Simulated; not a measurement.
# C₃ClN₃Sn: a spread of methods and bases

Aim: run C₃ClN₃Sn under a spread of inputs, and see what each costs and gives.

Program: an electronic-structure code, Gaussian basis. Level of theory: the settings change from run to run. These are calculated values, not measurements.

### Step 1. The relaxed structure

The structure was relaxed beforehand with PBE0-D4 in a triple-zeta def2 set. Sn takes a core potential in def2 sets; no spin-orbit term is included.

SMILES `N#[C][Sn]([Cl])([C]#N)[C]#N`, 8 atoms, charge 0, spin multiplicity 1.

Atoms are counted from 1 here; the program's logs count them from 0.

Bond lengths: N1–C2 1.151 Å, C2–Sn3 2.078 Å, Sn3–Cl4 2.275 Å, Sn3–C5 2.078 Å, Sn3–C7 2.078 Å, C5–N6 1.151 Å, C7–N8 1.151 Å. Angles: N1–C2–Sn3 179.5°, C2–Sn3–Cl4 109.6°, C2–Sn3–C5 109.3°, C2–Sn3–C7 109.3°, Cl4–Sn3–C5 109.7°, Cl4–Sn3–C7 109.7°, C5–Sn3–C7 109.3°, Sn3–C5–N6 179.7°, Sn3–C7–N8 179.6°.

### Step 2. B97M-V/def2-SVPD

This run has a grid of angular degree 23, the search for lower states set to off.

File in.yaml:

```yaml
crystal:
  periodic: [false, false, false]
  atoms:
    - {symbol: N, position_ang: [2.802207, 0.099612, 1.388466]}
    - {symbol: C, position_ang: [1.836062, 0.068280, 0.763630]}
    - {symbol: Sn, position_ang: [0.101511, 0.006692, -0.378327]}
    - {symbol: Cl, position_ang: [0.637218, 0.085974, -2.588142]}
    - {symbol: C, position_ang: [-1.099198, 1.630677, 0.109047]}
    - {symbol: N, position_ang: [-1.763657, 2.532607, 0.373344]}
    - {symbol: C, position_ang: [-0.926007, -1.752474, 0.029175]}
    - {symbol: N, position_ang: [-1.495937, -2.728468, 0.247009]}
basis:
  gaussian: {orbitals: def2-SVPD, final_grid: {core_spheres: 8, valence_spheres: 7, degree: 23}}
hamiltonian: {xc: {name: B97M-V}}
scf: {lower_state_search: off}
output: {forces: true}
```

On the command line:

```sh
> dft run in.yaml --threads 4 --pin off --events-out ev --progress --plain --max-ram 11315MiB
```

Standard output:

```text
Functional definition: B97M-V
  name "B97M-V"
  cite "Mardirossian & Head-Gordon, J. Chem. Phys. 142, 074111 (2015) doi:10.1063/1.4907719"
  cite "Becke, J. Chem. Phys. 107, 8554 (1997) doi:10.1063/1.475007"
  cite "Vydrov & Van Voorhis, J. Chem. Phys. 133, 244103 (2010) doi:10.1063/1.3521275"
  # Of w^i u^j: cxij and so on, Table III.
  parameter cx00 = 1.000
  parameter cx01 = 1.308
  parameter cx02 = 1.901
  parameter cx10 = 0.416
  parameter cx11 = 3.070
  parameter css00 = 1.000
  parameter css02 = -1.855
  parameter css10 = -5.668
  parameter css32 = -20.497
  parameter css42 = -20.364
  parameter cos00 = 1.000
  parameter cos01 = 1.573
  parameter cos03 = -6.298
  parameter cos10 = 2.535
  parameter cos32 = -6.427
  parameter b = 6.0
  parameter c = 0.01
  gx(w, u) = cx00 + cx01*u + cx02*u^2 + (cx10 + cx11*u)*w
  gss(w, u) = css00 + css02*u^2 + css10*w + (css32*w^3 + css42*w^4)*u^2
  gos(w, u) = cos00 + cos01*u + cos03*u^3 + cos10*w + cos32*w^3*u^2
  exchange = spin_sum(e_x_unif_s*gx(b97_w, b97_u_x))
  correlation = spin_sum(e_c_pw_mod_same_spin*gss(b97_w, b97_u_same))
      + integral(e_c_pw_mod_opposite_spin*gos(b97_w_opposite, b97_u_opposite)) + vv10(b, c)
these checks for a lower state are left out or cut short: stability, starts, cluster_reference, orbital_swaps, neighbouring_geometries, increment
1661 factors; their error is unknown
mean field evaluation 1: about -25907.9192 eV, gradient 6.9e1 eV
mean field evaluation 2: about -25828.0568 eV, gradient 1.9e2 eV
mean field evaluation 4: about -25919.4519 eV, gradient 1.7e1 eV
mean field evaluation 8: about -25920.0182 eV, gradient 1.9e-1 eV
mean field evaluation 16: about -25919.9496 eV, gradient 3.0e-4 eV
mean field -25919.94961184 eV, -952.5405790621 hartree, gradient 8.4e-7 eV, S^2 0.000000; 0 other end points of the search recorded, 0 dependent functions left out
the calculation of the forces begins
reference -25919.94970441 eV, -952.5405824642 hartree; 39, 39 occupied and 140, 140 virtual orbitals, 1661 factors
Total energy: -25919.94970441 eV, -952.5405824642 hartree
Atom 0 at     2.802207     0.099612     1.388466 Å, force     0.858120     0.029596     0.564841 eV/Å
Atom 1 at     1.836062     0.068280     0.763630 Å, force    -0.553437    -0.019581    -0.374914 eV/Å
Atom 2 at     0.101511     0.006692    -0.378327 Å, force    -0.100281    -0.013948     0.412093 eV/Å
Atom 3 at     0.637218     0.085974    -2.588142 Å, force     0.178600     0.026694    -0.738967 eV/Å
Atom 4 at    -1.099198     1.630677     0.109047 Å, force     0.393465    -0.526133    -0.169071 eV/Å
Atom 5 at    -1.763657     2.532607     0.373344 Å, force    -0.599717     0.809091     0.244725 eV/Å
Atom 6 at    -0.926007    -1.752474     0.029175 Å, force     0.337278     0.570778    -0.142998 eV/Å
Atom 7 at    -1.495937    -2.728468     0.247009 Å, force    -0.514028    -0.876497     0.204293 eV/Å
Dipole moment:     0.088621     0.013950    -0.365876 e Å
Checks for a lower state left out: stability, starts, cluster_reference, orbital_swaps, neighbouring_geometries, increment
```

Run time: 1.4 s. Hardware: 4 threads of Intel Xeon 6975P-C, shared host.

Largest force 1.036 eV/Å, dipole 1.81 D.

### Step 3. wB97X/STO-3G

Changes to in.yaml since step 2:

```diff
@@ -12,5 +12,4 @@
 basis:
-  gaussian: {orbitals: def2-SVPD, final_grid: {core_spheres: 8, valence_spheres: 7, degree: 23}}
-hamiltonian: {xc: {name: B97M-V}}
-scf: {lower_state_search: off}
+  gaussian: {orbitals: STO-3G}
+hamiltonian: {xc: {name: wB97X}}
 output: {forces: true}
```

Launched as before.

Standard output:

```text
Functional definition: wB97X
  name "wB97X"
  cite "Chai & Head-Gordon, J. Chem. Phys. 128, 084106 (2008) doi:10.1063/1.2834918"
  cite "Becke, J. Chem. Phys. 107, 8554 (1997) doi:10.1063/1.475007"
  parameter omega = 0.3/bohr
  parameter cx = 0.157706
  parameter cx1 = 0.726479
  parameter cx2 = 1.04760
  parameter cx3 = -5.70635
  parameter cx4 = 13.2794
  parameter css1 = -4.33879
  parameter css2 = 18.2308
  parameter css3 = -31.7430
  parameter css4 = 17.2901
  parameter cos1 = 2.37031
  parameter cos2 = -11.3995
  parameter cos3 = 6.58405
  parameter cos4 = -3.78132
  # The coefficients of nought are those of the uniform gas.
  exchange = spin_sum(e_x_unif_sr(omega)*poly(b97_u_x, 1 - cx, cx1, cx2, cx3, cx4)) + cx*exact_x_sr(omega)
      + exact_x_lr(omega)
  correlation = spin_sum(e_c_pw_same_spin*poly(b97_u_same, 1, css1, css2, css3, css4))
      + integral(e_c_pw_opposite_spin*poly(b97_u_opposite, 1, cos1, cos2, cos3, cos4))
871 factors; integrals over basis functions are off by at most 3.0e-5 eV
214 factors; integrals over basis functions are off by at most 4.8e-7 eV
mean field evaluation 1: about -182189.1462 eV, gradient 6.0e1 eV
mean field evaluation 2: about -182178.2407 eV, gradient 9.4e1 eV
mean field evaluation 4: about -182199.1430 eV, gradient 6.5e-1 eV
mean field evaluation 8: about -182198.9835 eV, gradient 1.9e-2 eV
mean field -182198.98352232 eV, -6695.6891455385 hartree, gradient 2.4e-5 eV, S^2 0.000000; 0 other end points of the search recorded, 0 dependent functions left out
the calculation of the forces begins
reference -182198.98350605 eV, -6695.6891449407 hartree; 53, 53 occupied and 13, 13 virtual orbitals, 871 factors
Total energy: -182198.98350605 eV, -6695.6891449407 hartree
Atom 0 at     2.802207     0.099612     1.388466 Å, force     4.782086     0.158294     3.118750 eV/Å
Atom 1 at     1.836062     0.068280     0.763630 Å, force    -5.633512    -0.189262    -3.740789 eV/Å
Atom 2 at     0.101511     0.006692    -0.378327 Å, force    -0.391088    -0.056258     1.613228 eV/Å
Atom 3 at     0.637218     0.085974    -2.588142 Å, force     0.106805     0.015935    -0.441476 eV/Å
Atom 4 at    -1.099198     1.630677     0.109047 Å, force     3.909999    -5.277243    -1.622615 eV/Å
Atom 5 at    -1.763657     2.532607     0.373344 Å, force    -3.298410     4.469312     1.328425 eV/Å
Atom 6 at    -0.926007    -1.752474     0.029175 Å, force     3.352239     5.717713    -1.356154 eV/Å
Atom 7 at    -1.495937    -2.728468     0.247009 Å, force    -2.828120    -4.838491     1.100631 eV/Å
Dipole moment:     0.023425     0.004198    -0.096887 e Å
```

Wall time 1.6 s (4 threads of Intel Xeon 6975P-C, shared host).

Largest force 6.765 eV/Å, dipole 0.48 D.

### Step 4. MP2/def2-mTZVPP

This run has multiplicity 3, high accuracy, the search for lower states set to light.

Changes to in.yaml since step 3:

```diff
@@ -12,4 +12,8 @@
 basis:
-  gaussian: {orbitals: STO-3G}
-hamiltonian: {xc: {name: wB97X}}
+  gaussian: {orbitals: def2-mTZVPP}
+magnetization: {spin_polarized: true, initial_magnetization: 2}
+hamiltonian: {xc: {name: HF}}
+correlation: {method: mp2}
+accuracy: high
+scf: {lower_state_search: light}
 output: {forces: true}
```

Same command.

Standard output:

```text
Functional definition: HF
  name "HF"
  cite "Fock, Z. Phys. 61, 126 (1930) doi:10.1007/BF01340294"
  parent pbe
  exchange = exact_x
  correlation = 0
3645 factors; integrals over basis functions are off by at most 3.6e-7 eV
mean field evaluation 1: about -25831.0390 eV, gradient 4.0e1 eV
mean field evaluation 2: about -25831.2303 eV, gradient 4.0e1 eV
mean field evaluation 4: about -25840.3897 eV, gradient 7.8e0 eV
mean field evaluation 8: about -25842.2715 eV, gradient 8.4e-1 eV
mean field evaluation 16: about -25842.3119 eV, gradient 2.6e-4 eV
mean field evaluation 32: about -25842.3119 eV, gradient 1.3e-5 eV
mean field evaluation 64: about -25842.3119 eV, gradient 1.9e-4 eV
mean field evaluation 96: about -25842.2887 eV, gradient 1.8e0 eV
mean field evaluation 128: about -25836.9309 eV, gradient 1.7e1 eV
mean field evaluation 160: about -25842.2824 eV, gradient 3.9e-1 eV
mean field evaluation 192: about -25842.9503 eV, gradient 3.4e0 eV
mean field evaluation 224: about -25843.4435 eV, gradient 1.2e0 eV
mean field evaluation 256: about -25843.4520 eV, gradient 3.5e-2 eV
mean field evaluation 288: about -25838.1983 eV, gradient 4.1e0 eV
mean field evaluation 320: about -25843.2916 eV, gradient 5.4e0 eV
mean field evaluation 352: about -25843.4524 eV, gradient 2.2e-6 eV
mean field evaluation 384: about -25843.4477 eV, gradient 1.6e-1 eV
mean field evaluation 416: about -25843.4507 eV, gradient 2.7e-2 eV
mean field -25843.45252351 eV, -949.7293629176 hartree, gradient 2.2e-8 eV, S^2 2.017364; 19 other end points of the search recorded, 0 dependent functions left out
15 core orbitals not correlated: weight in the atoms' cores, before any rotation towards them, 1.000 or more for the frozen orbitals, at most 0.000 for the correlated occupied ones
reference -25843.45252351 eV, -949.7293629176 hartree; 25, 23 occupied and 152, 154 virtual orbitals, 3645 factors
second order -30.39628016 eV of doubles, -0.00000000 eV of singles
the calculation of the forces begins
Total energy: -25873.84880367 eV, -950.8464056103 hartree
Atom 0 at     2.802207     0.099612     1.388466 Å, force    12.591931     0.417860     7.905216 eV/Å
Atom 1 at     1.836062     0.068280     0.763630 Å, force   -12.917487    -0.439625    -7.797534 eV/Å
Atom 2 at     0.101511     0.006692    -0.378327 Å, force     0.279955    -0.004111     0.833558 eV/Å
Atom 3 at     0.637218     0.085974    -2.588142 Å, force     0.038247     0.023131    -0.876512 eV/Å
Atom 4 at    -1.099198     1.630677     0.109047 Å, force     1.509727    -1.906159    -0.640403 eV/Å
Atom 5 at    -1.763657     2.532607     0.373344 Å, force    -1.512978     2.040978     0.610834 eV/Å
Atom 6 at    -0.926007    -1.752474     0.029175 Å, force     1.308286     2.077798    -0.541860 eV/Å
Atom 7 at    -1.495937    -2.728468     0.247009 Å, force    -1.297683    -2.209873     0.506701 eV/Å
Dipole moment:     0.402705     0.024717    -0.160335 e Å
```

Wall time 3.7 min (4 threads of Intel Xeon 6975P-C, shared host); peak memory 1.7 GiB.

Largest force 15.095 eV/Å, dipole 2.09 D, ⟨S²⟩ 2.017.

### Step 5. PBE-QIDH/def2-TZVPP

Options: the search for lower states set to off.

Changes to in.yaml since step 4:

```diff
@@ -12,8 +12,5 @@
 basis:
-  gaussian: {orbitals: def2-mTZVPP}
-magnetization: {spin_polarized: true, initial_magnetization: 2}
-hamiltonian: {xc: {name: HF}}
-correlation: {method: mp2}
-accuracy: high
-scf: {lower_state_search: light}
+  gaussian: {orbitals: def2-TZVPP}
+hamiltonian: {xc: {name: PBE-QIDH}}
+scf: {lower_state_search: off}
 output: {forces: true}
```

The command is unchanged.

Standard output:

```text
Functional definition: PBE-QIDH
  name "PBE-QIDH"
  cite "Brémond, Sancho-García, Pérez-Jiménez & Adamo, J. Chem. Phys. 141, 031101 (2014) doi:10.1063/1.4890314"
  cite "Perdew, Burke & Ernzerhof, Phys. Rev. Lett. 77, 3865 (1996) doi:10.1103/PhysRevLett.77.3865"
  parameter a = 3^(-1/3)
  parameter c = 1/3
  exchange = (1 - a)*pbe_x + a*exact_x
  correlation = (1 - c)*pbe_c + c*(mp2_os + mp2_ss)
these checks for a lower state are left out or cut short: starts, cluster_reference, orbital_swaps, neighbouring_geometries, increment
1906 factors; integrals over basis functions are off by at most 7.5e-4 eV
mean field evaluation 1: about -25891.2446 eV, gradient 6.1e1 eV
mean field evaluation 2: about -25891.6877 eV, gradient 6.1e1 eV
mean field evaluation 4: about -25899.8302 eV, gradient 9.3e0 eV
mean field evaluation 8: about -25900.0571 eV, gradient 6.7e-1 eV
mean field evaluation 16: about -25900.0582 eV, gradient 4.8e-4 eV
mean field -25900.05819831 eV, -951.8095830979 hartree, gradient 1.4e-6 eV, S^2 0.000000; 0 other end points of the search recorded, 0 dependent functions left out
15 core orbitals not correlated: weight in the atoms' cores, before any rotation towards them, 1.000 or more for the frozen orbitals, at most 0.000 for the correlated occupied ones
reference -25900.05821174 eV, -951.8095835914 hartree; 24, 24 occupied and 239, 239 virtual orbitals, 1906 factors
second order -46.14385582 eV of doubles, -0.00000000 eV of singles
the calculation of the forces begins
Total energy: -25915.43949701 eV, -952.3748353994 hartree
Atom 0 at     2.802207     0.099612     1.388466 Å, force     0.308041     0.012128     0.203541 eV/Å
Atom 1 at     1.836062     0.068280     0.763630 Å, force    -0.519512    -0.020731    -0.345980 eV/Å
Atom 2 at     0.101511     0.006692    -0.378327 Å, force     0.008969     0.002138    -0.036666 eV/Å
Atom 3 at     0.637218     0.085974    -2.588142 Å, force    -0.071291    -0.010363     0.293040 eV/Å
Atom 4 at    -1.099198     1.630677     0.109047 Å, force     0.361533    -0.487604    -0.147597 eV/Å
Atom 5 at    -1.763657     2.532607     0.373344 Å, force    -0.213649     0.288879     0.086051 eV/Å
Atom 6 at    -0.926007    -1.752474     0.029175 Å, force     0.308207     0.528657    -0.125004 eV/Å
Atom 7 at    -1.495937    -2.728468     0.247009 Å, force    -0.182298    -0.313103     0.072617 eV/Å
Dipole moment:     0.095718     0.015024    -0.395101 e Å
Checks for a lower state left out: starts, cluster_reference, orbital_swaps, neighbouring_geometries, increment
```

Wall time 13 s (4 threads of Intel Xeon 6975P-C, shared host); peak memory 1 GiB.

Largest force 0.625 eV/Å, dipole 1.95 D.

### Step 6. wB97M-V/def2-SVPD

Options: atoms shaken by 0.08 Å.

File in.yaml:

```yaml
crystal:
  periodic: [false, false, false]
  atoms:
    - {symbol: N, position_ang: [2.873738, 0.124962, 1.395064]}
    - {symbol: C, position_ang: [1.792205, 0.071205, 0.829226]}
    - {symbol: Sn, position_ang: [0.200165, 0.048918, -0.389280]}
    - {symbol: Cl, position_ang: [0.715259, 0.114540, -2.589196]}
    - {symbol: C, position_ang: [-1.293187, 1.442497, 0.244483]}
    - {symbol: N, position_ang: [-1.701463, 2.681643, 0.364656]}
    - {symbol: C, position_ang: [-1.045378, -1.794016, -0.027778]}
    - {symbol: N, position_ang: [-1.413341, -2.785927, 0.265196]}
basis:
  gaussian: {orbitals: def2-SVPD}
hamiltonian: {xc: {name: wB97M-V}}
```

The command is unchanged.

Standard output:

```text
Functional definition: wB97M-V
  name "wB97M-V"
  cite "Mardirossian & Head-Gordon, J. Chem. Phys. 144, 214110 (2016) doi:10.1063/1.4952647"
  cite "Becke, J. Chem. Phys. 107, 8554 (1997) doi:10.1063/1.475007"
  cite "Vydrov & Van Voorhis, J. Chem. Phys. 133, 244103 (2010) doi:10.1063/1.3521275"
  # Of w^i u^j: cxij and so on, Table III.
  parameter omega = 0.3/bohr
  parameter cx = 0.15
  parameter cx01 = 1.007
  parameter cx10 = 0.259
  parameter css00 = 0.443
  parameter css04 = -1.437
  parameter css10 = -4.535
  parameter css20 = -3.390
  parameter css43 = 4.278
  parameter cos00 = 1.000
  parameter cos10 = 1.358
  parameter cos20 = 2.924
  parameter cos21 = -8.812
  parameter cos60 = -1.390
  parameter cos61 = 9.142
  parameter b = 6.0
  parameter c = 0.01
  gx(w, u) = 1 - cx + cx01*u + cx10*w
  gss(w, u) = css00 + css04*u^4 + css10*w + css20*w^2 + css43*w^4*u^3
  gos(w, u) = cos00 + cos10*w + (cos20 + cos21*u)*w^2 + (cos60 + cos61*u)*w^6
  exchange = spin_sum(e_x_unif_sr(omega)*gx(b97_w, b97_u_x)) + cx*exact_x_sr(omega) + exact_x_lr(omega)
  correlation = spin_sum(e_c_pw_mod_same_spin*gss(b97_w, b97_u_same))
      + integral(e_c_pw_mod_opposite_spin*gos(b97_w_opposite, b97_u_opposite)) + vv10(b, c)
1690 factors; their error is unknown
548 factors; integrals over basis functions are off by at most 2.0e-5 eV
mean field evaluation 1: about -25909.0434 eV, gradient 6.3e1 eV
mean field evaluation 2: about -25894.2502 eV, gradient 1.1e2 eV
mean field evaluation 4: about -25918.4857 eV, gradient 6.8e0 eV
mean field evaluation 8: about -25918.5847 eV, gradient 7.3e-2 eV
mean field evaluation 16: about -25918.6476 eV, gradient 1.9e-4 eV
mean field -25918.64760075 eV, -952.4927310374 hartree, gradient 7.1e-5 eV, S^2 0.000000; 0 other end points of the search recorded, 0 dependent functions left out
reference -25918.64767039 eV, -952.4927335966 hartree; 39, 39 occupied and 140, 140 virtual orbitals, 1690 factors
Total energy: -25918.64767039 eV, -952.4927335966 hartree
```

Run time: 4.2 s. Hardware: 4 threads of Intel Xeon 6975P-C, shared host; peak memory 0.7 GiB.

### Step 7. PBE0/def2-SVPD

Options: a grid of angular degree 11, D4 dispersion.

File in.yaml:

```yaml
crystal:
  periodic: [false, false, false]
  atoms:
    - {symbol: N, position_ang: [2.802207, 0.099612, 1.388466]}
    - {symbol: C, position_ang: [1.836062, 0.068280, 0.763630]}
    - {symbol: Sn, position_ang: [0.101511, 0.006692, -0.378327]}
    - {symbol: Cl, position_ang: [0.637218, 0.085974, -2.588142]}
    - {symbol: C, position_ang: [-1.099198, 1.630677, 0.109047]}
    - {symbol: N, position_ang: [-1.763657, 2.532607, 0.373344]}
    - {symbol: C, position_ang: [-0.926007, -1.752474, 0.029175]}
    - {symbol: N, position_ang: [-1.495937, -2.728468, 0.247009]}
basis:
  gaussian: {orbitals: def2-SVPD, final_grid: {core_spheres: 5, valence_spheres: 4, degree: 11}}
hamiltonian: {xc: {name: PBE0}, dispersion: d4}
```

The command is unchanged.

Standard output:

```text
Functional definition: PBE0
  name "PBE0"
  cite "Adamo & Barone, J. Chem. Phys. 110, 6158 (1999) doi:10.1063/1.478522"
  cite "Perdew, Burke & Ernzerhof, Phys. Rev. Lett. 77, 3865 (1996) doi:10.1103/PhysRevLett.77.3865"
  parent pbe
  parameter a = 0.25
  parameter kappa = 0.804
  parameter beta = 0.06672455060314922
  exchange = (1 - a)*pbe_x(kappa = kappa, mu = beta*pi^2/3) + a*exact_x
  correlation = pbe_c(beta = beta)
1733 factors; their error is unknown
mean field evaluation 1: about -25900.7391 eV, gradient 6.6e1 eV
mean field evaluation 2: about -25862.0989 eV, gradient 1.4e2 eV
mean field evaluation 4: about -25910.9105 eV, gradient 6.9e0 eV
mean field evaluation 8: about -25911.1249 eV, gradient 5.4e-1 eV
mean field evaluation 16: about -25911.1254 eV, gradient 2.6e-4 eV
mean field -25911.12538101 eV, -952.2162945607 hartree, gradient 2.9e-5 eV, S^2 0.000000; 0 other end points of the search recorded, 0 dependent functions left out
reference -25911.12540522 eV, -952.2162954503 hartree; 39, 39 occupied and 140, 140 virtual orbitals, 1733 factors
Total energy: -25911.36787843 eV, -952.2252061764 hartree
```

Wall time 1.1 s (4 threads of Intel Xeon 6975P-C, shared host).

### Step 8. revPBE/def2-TZVP

Options: charge -1, multiplicity 2, D4 dispersion.

Changes to in.yaml since step 7:

```diff
@@ -12,3 +12,6 @@
 basis:
-  gaussian: {orbitals: def2-SVPD, final_grid: {core_spheres: 5, valence_spheres: 4, degree: 11}}
-hamiltonian: {xc: {name: PBE0}, dispersion: d4}
+  gaussian: {orbitals: def2-TZVP}
+total_charge: -1
+magnetization: {spin_polarized: true, initial_magnetization: 1}
+hamiltonian: {xc: {name: revPBE}, dispersion: d4}
+output: {forces: true}
```

The command is unchanged.

Standard output:

```text
Functional definition: revPBE
  name "revPBE"
  cite "Zhang & Yang, Phys. Rev. Lett. 80, 890 (1998) doi:10.1103/PhysRevLett.80.890"
  cite "Perdew, Burke & Ernzerhof, Phys. Rev. Lett. 77, 3865 (1996) doi:10.1103/PhysRevLett.77.3865"
  parameter kappa = 1.245
  parameter beta = 0.06672455060314922
  exchange = pbe_x(kappa = kappa, mu = beta*pi^2/3)
  correlation = pbe_c(beta = beta)
1649 factors; their error is unknown
mean field evaluation 1: about -25919.4266 eV, gradient 6.0e1 eV
mean field evaluation 2: about -25788.8001 eV, gradient 1.7e2 eV
mean field evaluation 4: about -25932.8614 eV, gradient 2.6e1 eV
mean field evaluation 8: about -25935.5155 eV, gradient 5.5e-1 eV
mean field evaluation 16: about -25935.5020 eV, gradient 3.2e-3 eV
mean field evaluation 32: about -25933.8846 eV, gradient 2.2e0 eV
mean field -25935.50194998 eV, -953.1121169473 hartree, gradient 6.6e-5 eV, S^2 0.751684; 4 other end points of the search recorded, 0 dependent functions left out
the calculation of the forces begins
reference -25935.50201150 eV, -953.1121192079 hartree; 40, 39 occupied and 233, 234 virtual orbitals, 1649 factors
Total energy: -25936.21620251 eV, -953.1383652433 hartree
Atom 0 at     2.802207     0.099612     1.388466 Å, force     2.675601     0.097171     1.410138 eV/Å
Atom 1 at     1.836062     0.068280     0.763630 Å, force    -2.535338    -0.105574    -0.797529 eV/Å
Atom 2 at     0.101511     0.006692    -0.378327 Å, force    -0.450323    -0.067245     1.865390 eV/Å
Atom 3 at     0.637218     0.085974    -2.588142 Å, force     0.848676     0.126634    -3.504839 eV/Å
Atom 4 at    -1.099198     1.630677     0.109047 Å, force     1.445585    -2.227714     0.085799 eV/Å
Atom 5 at    -1.763657     2.532607     0.373344 Å, force    -1.726696     2.445289     0.433251 eV/Å
Atom 6 at    -0.926007    -1.752474     0.029175 Å, force     1.212610     2.357444     0.198046 eV/Å
Atom 7 at    -1.495937    -2.728468     0.247009 Å, force    -1.470115    -2.626004     0.309746 eV/Å
Dipole moment:     0.111994     0.017777    -0.463925 e Å
```

It took 4.9 s on 4 threads of Intel Xeon 6975P-C, shared host; peak memory 0.62 GiB.

Largest force 3.608 eV/Å, ⟨S²⟩ 0.752.

(Part 1 of 2 ends here.)
